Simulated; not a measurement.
# CdH2OS: inputs that go wrong

Aim: try 4 inputs for CdH2OS as typed, read how each ends, and find what has to change.

Method: the settings change from run to run; program: unnamed code, Gaussian basis.

**1. The relaxed structure**

The structure was relaxed beforehand with PBE0-D4 in a triple-zeta def2 set. Cd takes a core potential in def2 sets; no spin-orbit term is included.

SMILES `[OH][Cd][SH]`, 5 atoms, charge 0, spin multiplicity 1.

Atoms are counted from 1 here; the program's logs count them from 0.

Bond lengths: O1–Cd2 1.968 Å, O1–H4 0.960 Å, Cd2–S3 2.318 Å, S3–H5 1.344 Å. Angles: Cd2–O1–H4 113.1°, O1–Cd2–S3 176.4°, Cd2–S3–H5 93.5°.

**2. Input 1**

The input, in.yaml:

```yaml
crystal:
  periodic: [false, false, false]
  atoms:
    - {symbol: O, position_ang: [-0.621389, -1.637266, 1.063580]}
    - {symbol: Cd, position_ang: [-0.208122, 0.038132, 0.155948]}
    - {symbol: S, position_ang: [0.175196, 2.103784, -0.767477]}
    - {symbol: H, position_ang: [-0.842492, -2.321101, 0.452521]}
    - {symbol: H, position_ang: [1.482112, 1.849372, -1.027750]}
basis:
  gaussian: {orbitals: x2c-TZVPPall, fitting: {mean_field: cc-pVTZ-jkfit}}
total_charge: -1
magnetization: {spin_polarized: true, initial_magnetization: 1}
hamiltonian: {xc: {name: PBEsol}}
accuracy: high
output: {forces: true}
```

The run is started by

```sh
> dft run in.yaml --threads 4 --pin off --events-out ev --progress --plain --max-ram 10444MiB
```

The log of the run:

```text
Functional definition: PBEsol
  name "PBEsol"
  cite "Perdew et al., Phys. Rev. Lett. 100, 136406 (2008) doi:10.1103/PhysRevLett.100.136406"
  cite "Perdew, Burke & Ernzerhof, Phys. Rev. Lett. 77, 3865 (1996) doi:10.1103/PhysRevLett.77.3865"
  parent pbesol
  exchange = pbesol_x
  correlation = pbesol_c
Error: <dir> the basis set cc-pVTZ-JKFIT has no functions for Cd
```

It took 0.1 s on 4 threads of Intel Xeon 6975P-C, shared host.

**Diagnosis.** The program refused the input. The fitting set named has no entry for an element of this molecule. Cure: leave the fitting key out, or name a set that covers all elements and suits the basis. The input also asks for charge -1 and multiplicity 2, not those of the species named; set them back first. Its coordinates are also moved off the relaxed structure.

**3. Input 2**

The input, in.yaml:

```yaml
crystal:
  periodic: [false, false, false]
  atoms:
    - {symbol: O, position_ang: [-0.572860, -1.675390, 1.072479]}
    - {symbol: Cd, position_ang: [-0.225291, 0.044655, 0.181913]}
    - {symbol: S, position_ang: [0.190926, 2.131802, -0.737219]}
    - {symbol: H, position_ang: [-0.875575, -2.357511, 0.468933]}
    - {symbol: H, position_ang: [1.482800, 1.856443, -0.986106]}
basis:
  gaussian: {orbitals: def2-TZVP, nuclear_model: gaussian}
total_charge: -1
magnetization: {spin_polarized: true, initial_magnetization: 1}
hamiltonian: {xc: {name: HF}}
correlation: {method: mp2, frozen_orbitals: {O: 9}}
accuracy: high
output: {forces: true}
```

The command is unchanged.

The log of the run:

```text
Functional definition: HF
  name "HF"
  cite "Fock, Z. Phys. 61, 126 (1930) doi:10.1007/BF01340294"
  parent pbe
  exchange = exact_x
  correlation = 0
Error: "frozen_orbitals" has no count for Cd
```

Run time: 0.05 s. Hardware: 4 threads of Intel Xeon 6975P-C, shared host.

**Diagnosis.** Refused before any calculation. Frozen orbitals are typed for one element alone, and the program wants a count for each. It also asks for charge -1 and multiplicity 2, another species or state than the molecule above. Fix: leave frozen_orbitals out, or give every element a count that its core really has, and set charge and spin to those of the species named.

**4. Input 3**

The input, in.yaml:

```yaml
crystal:
  periodic: [false, false, false]
  atoms:
    - {symbol: O, position_ang: [-0.572860, -1.675390, 1.072479]}
    - {symbol: Cd, position_ang: [-0.225291, 0.044655, 0.181913]}
    - {symbol: S, position_ang: [0.190926, 2.131802, -0.737219]}
    - {symbol: H, position_ang: [-0.875575, -2.357511, 0.468933]}
    - {symbol: H, position_ang: [1.482800, 1.856443, -0.986106]}
basis:
  gaussian: {orbitals: def2-TZVPD, fitting: {mean_field: def2-universal-jkfit}}
magnetization: {spin_polarized: true, initial_magnetization: 10}
hamiltonian: {xc: {name: SPW92}}
scf: {lower_state_search: light}
```

Same command.

The log of the run:

```text
Functional definition: SPW92
  name "SPW92"
  cite "Dirac, Proc. Camb. Phil. Soc. 26, 376 (1930) doi:10.1017/S0305004100016108"
  cite "Slater, Phys. Rev. 81, 385 (1951) doi:10.1103/PhysRev.81.385"
  cite "Perdew & Wang, Phys. Rev. B 45, 13244 (1992) doi:10.1103/PhysRevB.45.13244"
  exchange = slater_x
  correlation = pw_c
496 factors; integrals over basis functions are off by at most 8.8e-1 eV
mean field evaluation 1: about -17381.9209 eV, gradient 4.1e1 eV
mean field evaluation 2: about -17348.9987 eV, gradient 8.7e1 eV
mean field evaluation 4: about -17385.6660 eV, gradient 1.6e1 eV
mean field evaluation 8: about -17387.3993 eV, gradient 1.8e-1 eV
mean field evaluation 16: about -17387.4008 eV, gradient 1.2e-4 eV
mean field evaluation 32: about -17386.9907 eV, gradient 1.9e0 eV
mean field -17387.40075718 eV, -638.9751922229 hartree, gradient 1.4e-5 eV, S^2 30.004065; 4 other end points of the search recorded, 0 dependent functions left out
reference -17387.40079343 eV, -638.9751935552 hartree; 28, 18 occupied and 116, 126 virtual orbitals, 496 factors
Total energy: -17387.40079343 eV, -638.9751935552 hartree
```

Wall time 0.9 s (4 threads of Intel Xeon 6975P-C, shared host).

**Diagnosis.** The run converged, but a converged run isn't a right one. The spin is set far too high for this molecule. It asks for 10 unpaired electrons; the ground state has 0. Its energy belongs to an excited spin state, not the ground state. Fix: set initial_magnetization back to that of the ground state.

**5. Input 4**

The input, in.yaml:

```yaml
crystal:
  periodic: [false, false, false]
  atoms:
    - {symbol: O, position_ang: [-0.572860, -1.675390, 1.072479]}
    - {symbol: Cd, position_ang: [-0.225291, 0.044655, 0.181913]}
    - {symbol: S, position_ang: [0.190926, 2.131802, -0.737219]}
    - {symbol: H, position_ang: [-0.875575, -2.357511, 0.468933]}
    - {symbol: H, position_ang: [1.482800, 1.856443, -0.986106]}
basis:
  gaussian: {orbitals: ANO-RCC-VTZP, final_grid: {core_spheres: 1, valence_spheres: 1, degree: 1}}
total_charge: 1
magnetization: {spin_polarized: true, initial_magnetization: 1}
hamiltonian: {xc: {name: wB97M-V}}
scf: {lower_state_search: light}
output: {forces: true}
```

Same command.

The log of the run:

```text
Functional definition: wB97M-V
  name "wB97M-V"
  cite "Mardirossian & Head-Gordon, J. Chem. Phys. 144, 214110 (2016) doi:10.1063/1.4952647"
  cite "Becke, J. Chem. Phys. 107, 8554 (1997) doi:10.1063/1.475007"
  cite "Vydrov & Van Voorhis, J. Chem. Phys. 133, 244103 (2010) doi:10.1063/1.3521275"
  # Of w^i u^j: cxij and so on, Table III.
  parameter omega = 0.3/bohr
  parameter cx = 0.15
  parameter cx01 = 1.007
  parameter cx10 = 0.259
  parameter css00 = 0.443
  parameter css04 = -1.437
  parameter css10 = -4.535
  parameter css20 = -3.390
  parameter css43 = 4.278
  parameter cos00 = 1.000
  parameter cos10 = 1.358
  parameter cos20 = 2.924
  parameter cos21 = -8.812
  parameter cos60 = -1.390
  parameter cos61 = 9.142
  parameter b = 6.0
  parameter c = 0.01
  gx(w, u) = 1 - cx + cx01*u + cx10*w
  gss(w, u) = css00 + css04*u^4 + css10*w + css20*w^2 + css43*w^4*u^3
  gos(w, u) = cos00 + cos10*w + (cos20 + cos21*u)*w^2 + (cos60 + cos61*u)*w^6
  exchange = spin_sum(e_x_unif_sr(omega)*gx(b97_w, b97_u_x)) + cx*exact_x_sr(omega) + exact_x_lr(omega)
  correlation = spin_sum(e_c_pw_mod_same_spin*gss(b97_w, b97_u_same))
      + integral(e_c_pw_mod_opposite_spin*gos(b97_w_opposite, b97_u_opposite)) + vv10(b, c)
1382 factors; their error is unknown
234 factors; integrals over basis functions are off by at most 2.6e-5 eV
mean field evaluation 1: about -165130.6459 eV, gradient 6.4e1 eV
mean field evaluation 2: about -165032.5135 eV, gradient 1.4e2 eV
mean field evaluation 4: about -165144.4342 eV, gradient 8.5e0 eV
mean field evaluation 8: about -165144.7039 eV, gradient 1.5e-1 eV
mean field evaluation 16: about -165554.2496 eV, gradient 5.0e1 eV
mean field evaluation 32: about -165577.3415 eV, gradient 2.3e-4 eV
mean field evaluation 64: about -165577.4456 eV, gradient 1.6e0 eV
Error: SIGTERM received: run cancelled behind 82 evaluations of the mean field
```

Run time: 91 s. Hardware: 4 threads of Intel Xeon 6975P-C, shared host.

**Diagnosis.** The job was cancelled at its limit on wall time, after 82 evaluations of the mean field. It gives no final result. The suspect setting: basis.gaussian.final_grid.core_spheres is 1; basis.gaussian.final_grid.valence_spheres is 1; basis.gaussian.final_grid.degree is 1. The quadrature can't resolve the density. What to do: restore the default grid. The input also asks for charge 1 and multiplicity 2, not those of the species named; set them back first.

**6. Summary**

```csv
input,level,ended,cause,time
1,PBEsol/x2c-TZVPPall,refused,the fitting set named has no entry for an element of this molecule,0.1 s
2,MP2/def2-TZVP,refused,"frozen orbitals are typed for one element alone, and the program wants a count for each",0.05 s
3,SPW92/def2-TZVPD,converged,the spin is set far too high for this molecule,0.9 s
4,wB97M-V/ANO-RCC-VTZP,timeout,the time limit,91 s
```

**Reading.** 2 refused, 1 converged, 1 timeout. A refusal costs next to no computing time. The dangerous case is the input that converges on a wrong geometry, charge, spin, basis or grid: often only a look at the input shows it.
